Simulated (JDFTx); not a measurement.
**ZrB: equation of state with PBEsol**

The system is ZrB.

```
Zr B
1.0
     0.00000    2.32500    2.32500
     2.32500    0.00000    2.32500
     2.32500    2.32500    0.00000
Zr B
1 1
Direct
  0.00000 0.00000 0.00000
  0.50000 0.50000 0.50000
```

| Quantity | Value |
| --- | --- |
| Program | JDFTx 1.7.0 (patched build) |
| Task | equation of state |
| Functional | PBEsol |
| Potentials or basis | PseudoDojo-SR-PBEsol-0.4.1-standard with smoothed tails |
| Cutoff | 1034 eV |
| Density cutoff | 8272 eV |
| k mesh | 10 × 10 × 10 |
| Occupations | fermi-dirac, width 0.05 eV |
| Spin | no spin polarisation |

- Equilibrium volume: 14.36 Å³/atom (rough: see the caveat)
- Bulk modulus: 172 GPa (rough)

Energy against volume, from the lowest point:
```
volume (Å³/atom)  energy (meV/atom)
          11.814             283.19
          12.065             213.03
          12.317             153.10
          12.568             102.59
          12.819              60.71
          13.071              26.74
          13.322               0.00
```

Caveat: the minimum lies near or beyond the end of the volumes run.
